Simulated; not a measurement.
# BH₆NO₂Si: a spread of methods and bases, part 2 of 2

Gaussian basis; the settings change from run to run. The steps go on from the part before.

### Step 7. B3LYP5/def2-TZVP

Options: charge -1, multiplicity 2.

in.yaml reads:

```yaml
crystal:
  periodic: [false, false, false]
  atoms:
    - {symbol: N, position_ang: [1.131875, 1.595104, -0.711502]}
    - {symbol: B, position_ang: [0.187694, 0.713935, -0.146229]}
    - {symbol: O, position_ang: [-0.985137, 1.122601, 0.446698]}
    - {symbol: O, position_ang: [0.437497, -0.633482, -0.180991]}
    - {symbol: Si, position_ang: [-0.459158, -1.891780, 0.385073]}
    - {symbol: H, position_ang: [1.973253, 1.245898, -1.132807]}
    - {symbol: H, position_ang: [1.041762, 2.593169, -0.736093]}
    - {symbol: H, position_ang: [-1.127097, 2.069350, 0.453328]}
    - {symbol: H, position_ang: [0.304034, -3.125443, 0.074068]}
    - {symbol: H, position_ang: [-0.655749, -1.793934, 1.854238]}
    - {symbol: H, position_ang: [-1.783475, -1.952316, -0.285182]}
basis:
  gaussian: {orbitals: def2-TZVP}
total_charge: -1
magnetization: {spin_polarized: true, initial_magnetization: 1}
hamiltonian: {xc: {name: B3LYP5}}
```

The run is started by

```bash
$ dft run in.yaml --threads 4 --pin off --events-out ev --progress --plain --max-ram 10444MiB
```

Standard output, cut to the lines that bear on the results:

```text
Functional definition: B3LYP5
  name "B3LYP5"
  cite "Stephens, Devlin, Chabalowski & Frisch, J. Phys. Chem. 98, 11623 (1994) doi:10.1021/j100096a001"
  cite "Becke, Phys. Rev. A 38, 3098 (1988) doi:10.1103/PhysRevA.38.3098"
  cite "Lee, Yang & Parr, Phys. Rev. B 37, 785 (1988) doi:10.1103/PhysRevB.37.785"
  cite "Vosko, Wilk & Nusair, Can. J. Phys. 58, 1200 (1980) doi:10.1139/p80-159"
[...]
1151 factors; their error is unknown
[...]
mean field -14238.17151981 eV, -523.2431523736 hartree, gradient 2.5e-5 eV, S^2 0.750542; 1 other end points of the search recorded, 0 dependent functions left out
reference -14238.17182056 eV, -523.2431634263 hartree; 25, 24 occupied and 172, 173 virtual orbitals, 1151 factors
Total energy: -14238.17182056 eV, -523.2431634263 hartree
```

It took 5.5 s on 4 threads of Intel Xeon Platinum 8375C at 2.90GHz, shared host; peak memory 0.57 GiB.

⟨S²⟩ 0.751.

### Step 8. SVWN5/6-31G

Set apart from the defaults: charge +1, multiplicity 2, a grid of angular degree 23.

in.yaml: that of step 7 with these lines changed.

```diff
@@ -15,5 +15,5 @@
 basis:
-  gaussian: {orbitals: def2-TZVP}
-total_charge: -1
+  gaussian: {orbitals: 6-31G, final_grid: {core_spheres: 8, valence_spheres: 7, degree: 23}}
+total_charge: 1
 magnetization: {spin_polarized: true, initial_magnetization: 1}
-hamiltonian: {xc: {name: B3LYP5}}
+hamiltonian: {xc: {name: SVWN5}}
```

Launched as before.

Standard output:

```text
Functional definition: SVWN5
  name "SVWN5"
  cite "Dirac, Proc. Camb. Phil. Soc. 26, 376 (1930) doi:10.1017/S0305004100016108"
  cite "Slater, Phys. Rev. 81, 385 (1951) doi:10.1103/PhysRev.81.385"
  cite "Vosko, Wilk & Nusair, Can. J. Phys. 58, 1200 (1980) doi:10.1139/p80-159"
  exchange = slater_x
  correlation = vwn5_c
740 factors; integrals over basis functions are off by at most 2.5e-4 eV
mean field evaluation 1: about -14117.7798 eV, gradient 8.3e1 eV
mean field evaluation 2: about -13836.5921 eV, gradient 2.2e2 eV
mean field evaluation 4: about -14138.9810 eV, gradient 3.4e1 eV
mean field evaluation 8: about -14145.3879 eV, gradient 9.0e0 eV
mean field evaluation 16: about -14145.9941 eV, gradient 4.4e-2 eV
mean field evaluation 32: about -14145.8611 eV, gradient 1.6e0 eV
mean field -14145.99414785 eV, -519.8556964342 hartree, gradient 9.4e-6 eV, S^2 0.752636; 6 other end points of the search recorded, 0 dependent functions left out
reference -14145.99418286 eV, -519.8556977207 hartree; 24, 23 occupied and 37, 38 virtual orbitals, 740 factors
Total energy: -14145.99418286 eV, -519.8556977207 hartree
```

Wall time 2 s (4 threads of Intel Xeon Platinum 8375C at 2.90GHz, shared host).

⟨S²⟩ 0.753.

### Step 9. B97M-V/def2-SVPD

Set apart from the defaults: atoms shaken by 0.08 Å.

in.yaml reads:

```yaml
crystal:
  periodic: [false, false, false]
  atoms:
    - {symbol: N, position_ang: [0.981150, 1.617779, -0.800925]}
    - {symbol: B, position_ang: [0.188712, 0.631893, -0.162129]}
    - {symbol: O, position_ang: [-0.998949, 1.085902, 0.473617]}
    - {symbol: O, position_ang: [0.282330, -0.708083, -0.208054]}
    - {symbol: Si, position_ang: [-0.379034, -1.947565, 0.356549]}
    - {symbol: H, position_ang: [1.936774, 1.473940, -1.099192]}
    - {symbol: H, position_ang: [1.046739, 2.589875, -0.855829]}
    - {symbol: H, position_ang: [-1.179256, 2.198553, 0.354186]}
    - {symbol: H, position_ang: [0.152906, -3.132259, 0.133584]}
    - {symbol: H, position_ang: [-0.669471, -1.771557, 1.915841]}
    - {symbol: H, position_ang: [-1.814827, -1.997676, -0.257171]}
basis:
  gaussian: {orbitals: def2-SVPD}
hamiltonian: {xc: {name: B97M-V}}
output: {forces: true}
```

The command is unchanged.

Standard output, cut to the lines that bear on the results:

```text
Functional definition: B97M-V
  name "B97M-V"
  cite "Mardirossian & Head-Gordon, J. Chem. Phys. 142, 074111 (2015) doi:10.1063/1.4907719"
  cite "Becke, J. Chem. Phys. 107, 8554 (1997) doi:10.1063/1.475007"
  cite "Vydrov & Van Voorhis, J. Chem. Phys. 133, 244103 (2010) doi:10.1063/1.3521275"
  # Of w^i u^j: cxij and so on, Table III.
[...]
  gx(w, u) = cx00 + cx01*u + cx02*u^2 + (cx10 + cx11*u)*w
  gss(w, u) = css00 + css02*u^2 + css10*w + (css32*w^3 + css42*w^4)*u^2
  gos(w, u) = cos00 + cos01*u + cos03*u^3 + cos10*w + cos32*w^3*u^2
[...]
      + integral(e_c_pw_mod_opposite_spin*gos(b97_w_opposite, b97_u_opposite)) + vv10(b, c)
1316 factors; their error is unknown
[...]
mean field -14228.30074575 eV, -522.8804081177 hartree, gradient 2.0e-5 eV, S^2 0.000000; 0 other end points of the search recorded, 0 dependent functions left out
[...]
Atom 1 at     0.188712     0.631893    -0.162129 Å, force    -2.465177     2.675061     0.359887 eV/Å
Atom 2 at    -0.998949     1.085902     0.473617 Å, force    -0.117158     4.488400    -0.832116 eV/Å
Atom 3 at     0.282330    -0.708083    -0.208054 Å, force     4.265087     4.474377    -2.466958 eV/Å
Atom 4 at    -0.379034    -1.947565     0.356549 Å, force    -6.937997    -1.044258     4.160485 eV/Å
Atom 5 at     1.936774     1.473940    -1.099192 Å, force    -0.039893    -1.433463    -0.153103 eV/Å
Atom 6 at     1.046739     2.589875    -0.855829 Å, force    -1.634289     1.778830     0.743988 eV/Å
Atom 7 at    -1.179256     2.198553     0.354186 Å, force     1.038186    -5.252639     0.573752 eV/Å
Atom 8 at     0.152906    -3.132259     0.133584 Å, force     2.262059    -3.599540    -0.846383 eV/Å
Atom 9 at    -0.669471    -1.771557     1.915841 Å, force     0.475483    -0.234681    -1.215853 eV/Å
Atom 10 at    -1.814827    -1.997676    -0.257171 Å, force     0.782654    -0.140676     0.319085 eV/Å
Dipole moment:     0.517543     0.574791    -0.233415 e Å
```

Wall time 7.5 s (4 threads of Intel Xeon Platinum 8375C at 2.90GHz, shared host); peak memory 0.28 GiB.

Largest force 8.157 eV/Å, dipole 3.88 D.

### Step 10. PBE/def2-TZVPD

Set apart from the defaults: D3(BJ) dispersion, high accuracy.

in.yaml reads:

```yaml
crystal:
  periodic: [false, false, false]
  atoms:
    - {symbol: N, position_ang: [1.131875, 1.595104, -0.711502]}
    - {symbol: B, position_ang: [0.187694, 0.713935, -0.146229]}
    - {symbol: O, position_ang: [-0.985137, 1.122601, 0.446698]}
    - {symbol: O, position_ang: [0.437497, -0.633482, -0.180991]}
    - {symbol: Si, position_ang: [-0.459158, -1.891780, 0.385073]}
    - {symbol: H, position_ang: [1.973253, 1.245898, -1.132807]}
    - {symbol: H, position_ang: [1.041762, 2.593169, -0.736093]}
    - {symbol: H, position_ang: [-1.127097, 2.069350, 0.453328]}
    - {symbol: H, position_ang: [0.304034, -3.125443, 0.074068]}
    - {symbol: H, position_ang: [-0.655749, -1.793934, 1.854238]}
    - {symbol: H, position_ang: [-1.783475, -1.952316, -0.285182]}
basis:
  gaussian: {orbitals: def2-TZVPD}
hamiltonian: {xc: {name: PBE}, dispersion: d3bj}
accuracy: high
output: {forces: true}
```

Launched as before.

Standard output, cut to the lines that bear on the results:

```text
Functional definition: PBE
  name "PBE"
  cite "Perdew, Burke & Ernzerhof, Phys. Rev. Lett. 77, 3865 (1996) doi:10.1103/PhysRevLett.77.3865"
  parent pbe
[...]
4178 factors; integrals over basis functions are off by at most 3.8e-9 eV
[...]
mean field -14232.13492672 eV, -523.0213116696 hartree, gradient 3.0e-8 eV, S^2 0.000000; 0 other end points of the search recorded, 0 dependent functions left out
[...]
reference -14232.13493215 eV, -523.0213118691 hartree; 24, 24 occupied and 227, 227 virtual orbitals, 4178 factors
Total energy: -14232.33169423 eV, -523.0285427419 hartree
Atom 0 at     1.131875     1.595104    -0.711502 Å, force    -0.021109    -0.026153     0.013244 eV/Å
Atom 1 at     0.187694     0.713935    -0.146229 Å, force     0.081054     0.080004    -0.049045 eV/Å
Atom 2 at    -0.985137     1.122601     0.446698 Å, force    -0.376771    -0.395975     0.228642 eV/Å
Atom 3 at     0.437497    -0.633482    -0.180991 Å, force     0.378494    -0.106990    -0.192704 eV/Å
Atom 4 at    -0.459158    -1.891780     0.385073 Å, force    -0.184909    -0.277443     0.118190 eV/Å
Atom 5 at     1.973253     1.245898    -1.132807 Å, force     0.345225    -0.116329    -0.174805 eV/Å
Atom 6 at     1.041762     2.593169    -0.736093 Å, force    -0.021252     0.399826    -0.017705 eV/Å
Atom 7 at    -1.127097     2.069350     0.453328 Å, force    -0.102070     0.576818     0.012250 eV/Å
Atom 8 at     0.304034    -3.125443     0.074068 Å, force     0.085290    -0.133173    -0.035212 eV/Å
Atom 9 at    -0.655749    -1.793934     1.854238 Å, force    -0.026655     0.008787     0.172371 eV/Å
Atom 10 at    -1.783475    -1.952316    -0.285182 Å, force    -0.157297    -0.009372    -0.075226 eV/Å
Dipole moment:     0.143561     0.519169    -0.113908 e Å
```

It took 19 s on 4 threads of Intel Xeon Platinum 8375C at 2.90GHz, shared host; peak memory 1.7 GiB.

Largest force 0.592 eV/Å, dipole 2.64 D.

### Step 11. All runs side by side

```csv
level,charge,multiplicity,geometry,functions,energy (eV),time
rPW86-PBE/6-31++G**,0,1,relaxed,135,-14256.066,8 s
RPA/pcseg-2,1,2,shaken,238,-14201.550,23 s
wB97X-V/pcseg-2,0,1,relaxed,238,-14240.632,8.5 s
wB97X/def2-mTZVPP,0,1,relaxed,148,-14241.664,5.5 s
BLYP/def2-TZVP,0,1,relaxed,197,-14242.002,14 s
B3LYP5/def2-TZVP,-1,2,relaxed,197,-14238.172,5.5 s
SVWN5/6-31G,1,2,relaxed,61,-14145.994,2 s
B97M-V/def2-SVPD,0,1,shaken,158,-14228.301,7.5 s
PBE/def2-TZVPD,0,1,relaxed,251,-14232.332,19 s
```

### Step 12. What came out

What follows sums up all 2 parts.

```
                                         quantity              value
                                             runs                  9
                                         quickest   SVWN5/6-31G, 2 s
                                          slowest  RPA/pcseg-2, 23 s
spread of total energies, same state and geometry            23.7 eV
                  dipole, same state and geometry     2.64 to 2.76 D
```

RPA/pcseg-2 took 11 times as long as SVWN5/6-31G. The jobs differ in tasks and options as well as level. The totals spread over 24 eV; they can't be compared across methods or bases. At the PBE0-D4/def2-TZVP geometry and in the same state, runs without warnings or point charges leave forces up to 1.02 eV/Å (rPW86-PBE/6-31++G**), against 8.2 eV/Å where the atoms were moved. At that geometry and state the dipole changes by 4 % between the lowest and highest value.
